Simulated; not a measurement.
# HfIr3: response to strain

Aim: deform HfIr3 (equal xx and yy strain of -2 %) and compute stress, forces and field gradients with LAPW, PAW and all-electron datasets made for the crystal.

Method: DFT LDA, scalar-relativistic.

### 1 Starting point

It takes space group Pm-3m (No. 221, cubic). Conventional cell: a = 3.926 Å, b = 3.926 Å, c = 3.926 Å, α = 90.00°, β = 90.00°, γ = 90.00°. Hf (site symmetry m-3m) is surrounded by 12 Ir at 2.78 Å. Around Ir (site symmetry 4/mmm) lie 4 Hf at 2.78 Å and 8 Ir at 2.78 Å.

As a file:

```cif
data_structure
_symmetry_space_group_name_H-M 'P 1'
_symmetry_Int_Tables_number 1
_cell_length_a 3.9260
_cell_length_b 3.9260
_cell_length_c 3.9260
_cell_angle_alpha 90.000
_cell_angle_beta 90.000
_cell_angle_gamma 90.000
_cell_volume 60.51
loop_
_atom_site_label
_atom_site_type_symbol
_atom_site_fract_x
_atom_site_fract_y
_atom_site_fract_z
_atom_site_occupancy
Hf1 Hf 0.00000 0.00000 0.00000 1
Ir1 Ir 0.00000 0.50000 0.50000 1
Ir2 Ir 0.50000 0.00000 0.50000 1
Ir3 Ir 0.50000 0.50000 0.00000 1
```

Atoms are numbered in the order of the input: Hf1, Ir2, Ir3, Ir4.

### 2 The deformed structure

Space group Pm-3m before, P4/mmm after.

### 3 LAPW, all electrons

File input.yaml:

```yaml
crystal:
  lattice:
    - [3.84748, 0.0, 0.0]
    - [0.0, 3.84748, 0.0]
    - [0.0, 0.0, 3.926]
  atoms:
    - { symbol: Hf, position: [0.0, 0.0, 0.0] }
    - { symbol: Ir, position: [0.0, 0.5, 0.5] }
    - { symbol: Ir, position: [0.5, 0.0, 0.5] }
    - { symbol: Ir, position: [0.5, 0.5, 0.0] }
kpoints:
  mp_grid: { grid: [11, 11, 11] }
  band_path:
    path:
      - [0.0, 0.0, 0.0]
      - [0.0, 0.5, 0.0]
      - [0.5, 0.5, 0.0]
      - [0.0, 0.0, 0.0]
      - [0.0, 0.0, 0.5]
      - [0.0, 0.5, 0.5]
      - [0.5, 0.5, 0.5]
      - [0.0, 0.0, 0.5]
      - [0.0, 0.5, 0.0]
    npoints: 5
scf:
  occupations: { method: fermi_dirac, width: 0.05 }
hamiltonian:
  xc: lda
  pseudopotentials: { kind: all_electron, lapw: { basis_error: 0.001 } }
output:
  forces: true
  stress: true
  eigenvalues: true
```

Started as:

```
$ dft run input.yaml --threads 1 --pin off --max-ram 4096MiB --backend cpu --events-out ev --progress --plain --runs-dir out
```

Standard output, shortened:

```text
LAPW: plane waves up to 8.779 Å⁻¹, error target 1.0e-3 eV per atom; small_component_spin mean_spin; Hf in spheres of 1.384 Å, 42 of its electrons in bands, Dirac shells []; Ir in spheres of 1.337 Å, 41 of its electrons in bands, Dirac shells []
[...]
Pseudopotentials: kind: all_electron
Pseudopotential: Hf, LAPW, valence charge 42, Koelling and Harmon's equation, gaussian nucleus
Pseudopotential: Ir, LAPW, valence charge 41, Koelling and Harmon's equation, gaussian nucleus
Functional definition: SPW92
[...]
Crystal: 4 atoms, lattice volume = 58.117 Å³
Basis set: ecut = 293.6239326392387 eV, 683 PW (Γ), exchange–correlation at level 2
Bands: 99, of which v1, the nominal top of the filled ones, is band 83 counted from 1 (82 counted from 0)
Symmetry: 16 space group operations
Space group: P4/mmm (ITA 123), of the structure as read, at distance tolerance 3.9e-5 Å
k-points: 126 of 1331
[...]
SCF iter   1: F=—  HF=-1864272.281617 eV  |F-HF|=—  |Δ(HF+E_count)|=         —  Δρ=2.46e-2  dr2=2.30e-1  ethr=1.39e-4  ⟨swp⟩=3.0  Hψ=76789  notcnv=0
[...]
the basis was enlarged: its passes take 1.6 MiB over the memory plan, 1 of 1 planned eigensolver slots
[...]
SCF iter  13: F=-1864271.808757 eV  HF=-1864271.808757 eV  |F-HF|=7.73e-8  |Δ(HF+E_count)|=   1.45e-7  Δρ=7.69e-6  dr2=4.60e-8  ethr=6.30e-11  ⟨swp⟩=2.0  Hψ=36395  notcnv=0
[...]
NSCF: frozen V_eff on 41 k-points
SCF converged after 13 iterations
Free energy (F): -1864271.808757 eV
[...]
E sigma→0 (E₀):  -1864271.797950 eV
Entropy (-TS):   -0.021615 eV (-5.404 meV/atom)
Fermi energy:    30.338389 eV
[...]
--- Forces (eV/Å), atoms counted from 1 ---
  atom   1  Hf     0.00000000     0.00000000     0.00000000
  atom   2  Ir     0.00000000     0.00000000     0.00000000
  atom   3  Ir    -0.00000000     0.00000000     0.00000000
  atom   4  Ir    -0.00000000     0.00000000     0.00000000
[...]
--- Stress (GPa, compression-positive) ---
        8.369677       0.000000       0.000000
        0.000000       8.369677       0.000000
        0.000000       0.000000       3.758001
  P = ⅓ Tr σ = 6.8325 GPa (68.325 kbar)
--- Band table (eV; the first three rows and the last of 126) ---
[...]
```

It took 8.4 min on 1 thread of Arm Neoverse V1, shared host; peak memory 1.8 GiB.

This run gives: pressure 6.83 GPa; no gap.

### 4 PAW on the default files

File input.yaml:

```yaml
crystal:
  lattice:
    - [3.84748, 0.0, 0.0]
    - [0.0, 3.84748, 0.0]
    - [0.0, 0.0, 3.926]
  atoms:
    - { symbol: Hf, position: [0.0, 0.0, 0.0] }
    - { symbol: Ir, position: [0.0, 0.5, 0.5] }
    - { symbol: Ir, position: [0.5, 0.0, 0.5] }
    - { symbol: Ir, position: [0.5, 0.5, 0.0] }
kpoints:
  mp_grid: { grid: [11, 11, 11] }
scf:
  occupations: { method: fermi_dirac, width: 0.05 }
hamiltonian:
  xc: lda
  pseudopotentials: { kind: paw }
output:
  forces: true
  stress: true
  eigenvalues: true
  efg: { contact_densities: true }
  write_density: true
  write_potential: true
  elf: true
  volumetric_format: npy
```

Started as:

```
$ dft run input.yaml --threads 1 --pin off --max-ram 4096MiB --backend cpu --events-out ev --progress --plain --runs-dir out
```

Standard output:

```text
Hf, Ir: output.efg is read without spin–orbit coupling, which moves field gradients at and beside such atoms by some per cent and up to a factor of two; PAW files take it under magnetization.noncollinear and magnetization.spin_orbit
Engine: dft
Pseudopotentials: kind: paw
Pseudopotential: Hf, paw, valence charge 26, recommended cutoff 420 eV (normal)
Pseudopotential: Ir, paw, valence charge 17, recommended cutoff 420 eV (normal)
Functional definition: SPW92
  exchange = slater_x
  correlation = pw_c
Crystal: 4 atoms, lattice volume = 58.117 Å³
Basis set: ecut = 420 eV, 1157 PW (Γ)
Bands: 47, of which v1, the nominal top of the filled ones, is band 39 counted from 1 (38 counted from 0)
Symmetry: 16 space group operations
Space group: P4/mmm (ITA 123), of the structure as read, at distance tolerance 3.9e-5 Å
k-points: 126 of 1331
Non-local potential: Hf, projectors of the file, l = 0: 3, l = 1: 2, l = 2: 2, l = 3: 3
Non-local potential: Ir, projectors of the file, l = 0: 3, l = 1: 2, l = 2: 2, l = 3: 1
PAW form: soft (Blöchl's): semilocal exchange-correlation on the pseudo side does not see the compensation charge
PAW frozen core: Hf, regenerated for the run's functional, and the local potential with it (the file was generated under x = pbe(κ = 0.804, μ = 0.2195149727645171), c = pbe(β = 0.06672455060314922))
PAW frozen core: Ir, regenerated for the run's functional, and the local potential with it (the file was generated under x = pbe(κ = 0.804, μ = 0.2195149727645171), c = pbe(β = 0.06672455060314922))
PAW one-centre angular grid: Hf, 590 points (default); XC on 64 Gauss nodes
PAW one-centre angular grid: Ir, 590 points (default); XC on 64 Gauss nodes
Initial density: superposition of atomic densities (neutral atoms: chi_scale 0, normalization atom), corrected by the library's trained network
Initial wavefunctions: pseudopotential atomic-orbital guess
Functional: x = slater, c = lda
SCF iter   1: F=—  HF=-50470.199329 eV  |F-HF|=—  |Δ(HF+E_count)|=         —  Δρ=6.90e-3  dr2=2.03e-2  ethr=1.77e-3  ⟨swp⟩=5.7  Hψ=18493  notcnv=0  defer=141
preconditioner: auto → Kerker (q_TF=auto, 2.859 Å⁻¹)  [metal: Δε(μ)=0.008 eV  Ē_g=12.830 eV  σ=0.050 eV  W_gap=0.04  n_scr=26 (ndim 8)  ℏωp=34.8 eV  f_vac=0.000  D(μ)=2.54/eV (n_scr^D=18)]
SCF iter   2: F=—  HF=-50470.197978 eV  |F-HF|=—  |Δ(HF+E_count)|=   1.35e-3  Δρ=4.00e-3  dr2=8.26e-3  ethr=2.64e-5  ⟨swp⟩=2.0  Hψ=8152  notcnv=0  defer=194
SCF iter   3: F=—  HF=-50470.196810 eV  |F-HF|=—  |Δ(HF+E_count)|=   1.17e-3  Δρ=9.27e-4  dr2=1.00e-3  ethr=1.07e-5  ⟨swp⟩=2.0  Hψ=7569  notcnv=0  defer=194
SCF iter   4: F=—  HF=-50470.196271 eV  |F-HF|=—  |Δ(HF+E_count)|=   5.39e-4  Δρ=5.72e-4  dr2=1.98e-4  ethr=1.30e-6  ⟨swp⟩=2.0  Hψ=9783  notcnv=0  defer=194
SCF iter   5: F=—  HF=-50470.196208 eV  |F-HF|=—  |Δ(HF+E_count)|=   6.29e-5  Δρ=7.63e-5  dr2=3.74e-6  ethr=2.57e-7  ⟨swp⟩=2.0  Hψ=8380  notcnv=0  defer=194
SCF iter   6: F=—  HF=-50470.196207 eV  |F-HF|=—  |Δ(HF+E_count)|=   1.04e-6  Δρ=2.22e-5  dr2=1.44e-7  ethr=4.86e-9  ⟨swp⟩=2.0  Hψ=9998  notcnv=0  defer=194
SCF iter   7: F=-50470.196207 eV  HF=-50470.196207 eV  |F-HF|=4.58e-9  |Δ(HF+E_count)|=   1.06e-7  Δρ=3.33e-6  dr2=8.67e-9  ethr=1.30e-10  ⟨swp⟩=11.2  Hψ=37151  notcnv=0
SCF 1 converged in 7 iterations: F = -50470.196207 eV  dr2 = 8.67e-9
SCF converged after 7 iterations
Free energy (F): -50470.196207 eV
Harris-Foulkes:  -50470.196207 eV  (|F-HF|=4.58e-9)
Internal energy: -50470.174597 eV  (E = F + TS)
E sigma→0 (E₀):  -50470.185402 eV
Entropy (-TS):   -0.021610 eV (-5.403 meV/atom)
Fermi energy:    25.699996 eV
--- Per-component energies (eV) ---
  E_band       = -14.512085
  E_kinetic    = 2306.828518
  E_local      = -7653.876876  (includes V_loc(G=0)·N_el)
  E_nonlocal   = -990.822374
  E_hartree    = 3401.550762
  E_xc         = -1102.820866
  E_vxc        = -1174.008815  (∫ρ·V_xc dr)
  E_paw        = -33548.370499  (= ΣΔE_a)
  E_vpaw       = 694.265213  (= ΣTr[D̂ρ^β])
  E_aug_tail   = 0.000146  (compensation charges beyond the density's cutoff)
  E_ewald      = -12886.355456
  E_core_change = 3.692049  (= ΣΔE_core)
  E_smearing   = -0.021610  (= −TS)
  E_closure    = -0.000000  (closes the sum)
  Σ components = -50470.196207   (vs F -50470.196207, Δ=0.00e0)
--- Forces (eV/Å), atoms counted from 1 ---
  atom   1  Hf     0.00000000     0.00000000     0.00000000
  atom   2  Ir     0.00000000     0.00000000     0.00000000
  atom   3  Ir     0.00000000    -0.00000000     0.00000000
  atom   4  Ir     0.00000000     0.00000000     0.00000000
  max |Σ_I F_I| component: 7.57e-29 eV/Å
--- Stress (GPa, compression-positive) ---
        8.328208       0.000000       0.000000
        0.000000       8.328208       0.000000
        0.000000       0.000000       3.719179
  P = ⅓ Tr σ = 6.7919 GPa (67.919 kbar)
--- PAW observables at the nuclei: V_zz in 10²¹ V/m², potentials from the cell's mean, atoms counted from 1 ---
  atom   1  Hf V_zz =    -0.090814   η = 0.0000   by run symmetry: allowed
            electrostatic potential = -14195.196943 V   contact ρ = 7500260.419868 e/Å³
  atom   2  Ir V_zz =    +1.014725   η = 0.8594   by run symmetry: allowed
            electrostatic potential = -15797.966124 V   contact ρ = 11123827.302239 e/Å³
  atom   3  Ir V_zz =    +1.014725   η = 0.8594   by run symmetry: allowed
            electrostatic potential = -15797.966124 V   contact ρ = 11123827.302239 e/Å³
  atom   4  Ir V_zz =    -3.958026   η = 0.0000   by run symmetry: allowed
            electrostatic potential = -15797.979578 V   contact ρ = 11123828.433947 e/Å³
--- Band table (eV; the first three rows and the last of 126) ---
  k-point 0: bands = ["-66.3916", "-66.3334", "-66.3307", "-35.2928", "-23.4578", "-23.4578", "-23.4441", "-23.1324", "-23.1324", "-23.1237", "-22.9630", "-22.9630", "-22.9575", "-4.0768", "-4.0745", "-4.0745", "14.7438", "14.7444", "14.7444", "14.7506", "14.7508", "14.7508", "14.7553", "15.8201", "18.9226", "18.9386", "18.9656", "19.5579", "19.5579", "19.5737", "23.0993", "23.3391", "23.3391", "25.5624", "25.8460", "27.1186", "27.6656", "27.6656", "27.8727", "28.5117", "28.9204", "28.9204", "30.6186", "30.7969", "32.6756", "32.6756", "32.9121"]
  k-point 1: bands = ["-66.3907", "-66.3334", "-66.3316", "-35.2929", "-23.4526", "-23.4526", "-23.4345", "-23.1343", "-23.1343", "-23.1242", "-22.9676", "-22.9664", "-22.9664", "-4.0858", "-4.0764", "-4.0764", "14.7421", "14.7438", "14.7438", "14.7484", "14.7506", "14.7506", "14.7543", "15.9474", "18.9871", "19.0232", "19.0671", "19.6227", "19.6471", "19.6471", "23.0141", "23.3984", "23.3984", "25.4434", "25.8587", "26.9786", "26.9936", "26.9936", "27.8730", "27.8878", "29.3116", "29.3116", "30.6640", "30.6943", "32.6831", "32.6831", "32.8883"]
  k-point 2: bands = ["-66.3881", "-66.3342", "-66.3334", "-35.2931", "-23.4380", "-23.4380", "-23.4064", "-23.1401", "-23.1401", "-23.1254", "-22.9971", "-22.9754", "-22.9754", "-4.1097", "-4.0813", "-4.0813", "14.7376", "14.7421", "14.7421", "14.7428", "14.7500", "14.7500", "14.7517", "16.3195", "19.1401", "19.2841", "19.3616", "19.7657", "19.9121", "19.9121", "22.7755", "23.5623", "23.5623", "25.1055", "25.8749", "25.9075", "25.9075", "26.5815", "26.6075", "27.8740", "29.3952", "29.3952", "30.4166", "30.4244", "32.8304", "33.0692", "33.0692"]
  k-point 125: bands = ["-66.3552", "-66.3543", "-66.3457", "-35.2897", "-23.6168", "-23.4033", "-23.3804", "-23.3801", "-23.0111", "-22.9973", "-22.9704", "-22.9697", "-22.9505", "-4.1221", "-4.1191", "-4.1107", "14.7426", "14.7427", "14.7448", "14.7478", "14.7481", "14.7492", "14.7493", "18.6927", "18.7551", "18.7576", "19.3497", "22.2436", "22.2942", "22.4853", "23.0633", "23.2116", "23.2892", "23.7556", "24.0513", "25.2588", "26.0472", "26.0640", "26.4699", "27.1628", "27.6285", "27.6581", "29.7554", "29.8673", "30.1351", "31.5914", "31.7429"]
```

Wall time 32 s (1 thread of Arm Neoverse V1, shared host); peak memory 0.57 GiB.

Read from it: pressure 6.79 GPa; no gap; Vzz Hf1 -0.09 (η = 0.00), Ir2 1.01 (η = 0.86), Ir4 -3.96 (η = 0.00) (10²¹ V/m²).

Density in a lattice plane of the grid's cell (edges 3.85 and 3.93 Å, at 0.000 of the third edge), which holds Hf and Ir.

Values in e/Å³, 12 rows by 12 columns:
```
22.22 14.13  4.19  0.64  0.26  0.22  0.22  0.22  0.26  0.64  4.19 14.13
 6.17  4.00  1.35  0.40  0.32  0.33  0.35  0.33  0.32  0.40  1.35  4.00
 0.75  0.58  0.39  0.38  0.53  0.75  0.87  0.75  0.53  0.38  0.39  0.58
 0.24  0.25  0.32  0.54  1.40  3.10  4.09  3.10  1.40  0.54  0.32  0.25
 0.19  0.22  0.35  0.79  3.20  6.97  8.31  6.97  3.20  0.79  0.35  0.22
 0.19  0.22  0.37  0.94  4.27  8.36  8.96  8.36  4.27  0.94  0.37  0.22
 0.19  0.22  0.35  0.79  3.20  6.97  8.31  6.97  3.20  0.79  0.35  0.22
 0.24  0.25  0.32  0.54  1.40  3.10  4.09  3.10  1.40  0.54  0.32  0.25
 0.75  0.58  0.39  0.38  0.53  0.75  0.87  0.75  0.53  0.38  0.39  0.58
 6.17  4.00  1.35  0.40  0.32  0.33  0.35  0.33  0.32  0.40  1.35  4.00
22.22 14.13  4.19  0.64  0.26  0.22  0.22  0.22  0.26  0.64  4.19 14.13
35.59 22.61  6.57  0.85  0.25  0.19  0.19  0.19  0.25  0.85  6.57 22.61
```
Columns run along the first of these edges and rows up along the second, over one cell in 12 and 12 even steps from the bottom left corner. Atoms in the plane (fractional): Hf at (0.00, 0.00), Ir at (0.50, 0.50).

ELF in the same plane.

Ten even steps from ' ' (0.10) to '@' (0.84):
```
@@@@@@@@%%++..      ....::....      ..++%%@@@@@@
@@@@@@%%**--..    ..::::::::::..    ..--**%%@@@@
@@@@%%**==..    ..::::::::::::::..    ..==**%%@@
**++==--..  ..::::--::::::::::--::::..  ..--==++
......    ..::----------------------::..    ....
        ..::----====++++++++++====----::..      
    ....::----==++**##########**++==----::....  
......::::----==**##%%######%%##**==----::::....
....::::::::--++**####++==++####**++--::::::::..
....::::::::--++**##**==::==**##**++--::::::::..
....::::::::--++**####++==++####**++--::::::::..
......::::----==**##%%######%%##**==----::::....
    ....::----==++**##########**++==----::....  
        ..::----====++++++++++====----::..      
......    ..::----------------------::..    ....
**++==--..  ..::::--::::::::::--::::..  ..--==++
@@@@%%**==..    ..::::::::::::::..    ..==**%%@@
@@@@@@%%**--..    ..::::::::::..    ..--**%%@@@@
@@@@@@@@%%++..      ....::....      ..++%%@@@@@@
%%@@@@@@%%++::      ..........      ::++%%@@@@@@
```
Columns run along the first of these edges and rows up along the second, over one cell in 24 and 20 even steps from the bottom left corner. Atoms in the plane (fractional): Hf at (0.00, 0.00), Ir at (0.50, 0.50).

Both are smooth fields of the valence electrons: close to the nuclei they are not physical.

### 5 All-electron PAW on datasets made for the crystal

input.yaml: that of step 4 with these lines changed.

```diff
@@ -16,3 +16,3 @@
   xc: lda
-  pseudopotentials: { kind: paw }
+  pseudopotentials: { kind: all_electron, datasets: crystal }
 output:
@@ -22,5 +22 @@
   efg: { contact_densities: true }
-  write_density: true
-  write_potential: true
-  elf: true
-  volumetric_format: npy
```

Started as:

```
$ dft run input.yaml --threads 1 --pin off --max-ram 4096MiB --backend cpu --events-out ev --progress --plain --runs-dir out
```

Standard output, shortened:

```text
[...]
band count auto-derived: 48 (N_el = 77.0; filled up to band 39; 47 by the electrons, moments and atoms)
Hf, Ir: output.efg is read without spin–orbit coupling, which moves field gradients at and beside such atoms by some per cent and up to a factor of two; PAW files take it under magnetization.noncollinear and magnetization.spin_orbit
[...]
Pseudopotentials: kind: all_electron
Pseudopotential: Hf, paw, valence charge 26, recommended cutoff 400 eV (normal), Koelling and Harmon's equation, gaussian nucleus
Pseudopotential: Ir, paw, valence charge 17, recommended cutoff 400 eV (normal), Koelling and Harmon's equation, gaussian nucleus
Functional definition: SPW92
[...]
Crystal: 4 atoms, lattice volume = 58.117 Å³
Basis set: ecut = 400 eV, 1029 PW (Γ)
Bands: 48, of which v1, the nominal top of the filled ones, is band 39 counted from 1 (38 counted from 0)
[...]
--- Stress (GPa, compression-positive) ---
        8.369644       0.000000       0.000000
        0.000000       8.369644       0.000000
        0.000000       0.000000       3.758092
  P = ⅓ Tr σ = 6.8325 GPa (68.325 kbar)
--- PAW observables at the nuclei: V_zz in 10²¹ V/m², potentials from the cell's mean, atoms counted from 1 ---
  atom   1  Hf V_zz =    -0.058722   η = 0.0000   by run symmetry: allowed
            electrostatic potential = -14189.279286 V   contact ρ = 7496608.212955 e/Å³
  atom   2  Ir V_zz =    +0.966806   η = 0.8385   by run symmetry: allowed
            electrostatic potential = -15791.508302 V   contact ρ = 11117250.875373 e/Å³
  atom   3  Ir V_zz =    +0.966806   η = 0.8385   by run symmetry: allowed
            electrostatic potential = -15791.508302 V   contact ρ = 11117250.875372 e/Å³
  atom   4  Ir V_zz =    -3.935541   η = 0.0000   by run symmetry: allowed
            electrostatic potential = -15791.518584 V   contact ρ = 11117252.000739 e/Å³
--- Band table (eV; the first three rows and the last of 126) ---
[...]
```

Wall time 2.4 min (1 thread of Arm Neoverse V1, shared host); peak memory 1.6 GiB.

Result: pressure 6.83 GPa; no gap; Vzz Hf1 -0.06 (η = 0.00), Ir2 0.97 (η = 0.84), Ir4 -3.94 (η = 0.00) (10²¹ V/m²).

### 6 Side by side

Stress (GPa, compression positive):

```tsv
method	xx	yy	zz	yz	xz	xy
LAPW	8.37	8.37	3.76	0.00	0.00	0.00
PAW	8.33	8.33	3.72	0.00	0.00	0.00
crystal datasets	8.37	8.37	3.76	0.00	0.00	0.00
```

```
          method  pressure (GPa)  Vzz Hf1 (10²¹ V/m²)  Vzz Ir2 (10²¹ V/m²)  Vzz Ir4 (10²¹ V/m²)  SCF cycles, by the record's count
            LAPW            6.83                    –                    –                    –                                 13
             PAW            6.79                -0.09                 1.01                -3.96                                  7
crystal datasets            6.83                -0.06                 0.97                -3.94                                 12
```

### 7 Summary of results

| quantity | value |
| --- | --- |
| pressure | LAPW 6.83, PAW 6.79, crystal datasets 6.83 GPa |
| largest shear or deviatoric stress (LAPW) | 3.07 GPa |

What this shows: The largest part of the stress beyond the pressure is 3.07 GPa in size, in the zz component; the atoms are carried along and not relaxed. No run of the undeformed cell stands beside it, so pressure and stress hold what the given cell had before the change, as far as its symmetry allows. PAW: stress within 0.05 GPa of LAPW. Crystal datasets: stress within 0.01 GPa of LAPW. Spin-orbit coupling is left out, though the cell holds Ir; in elements this heavy it can shift bands and gaps by tenths of an eV.
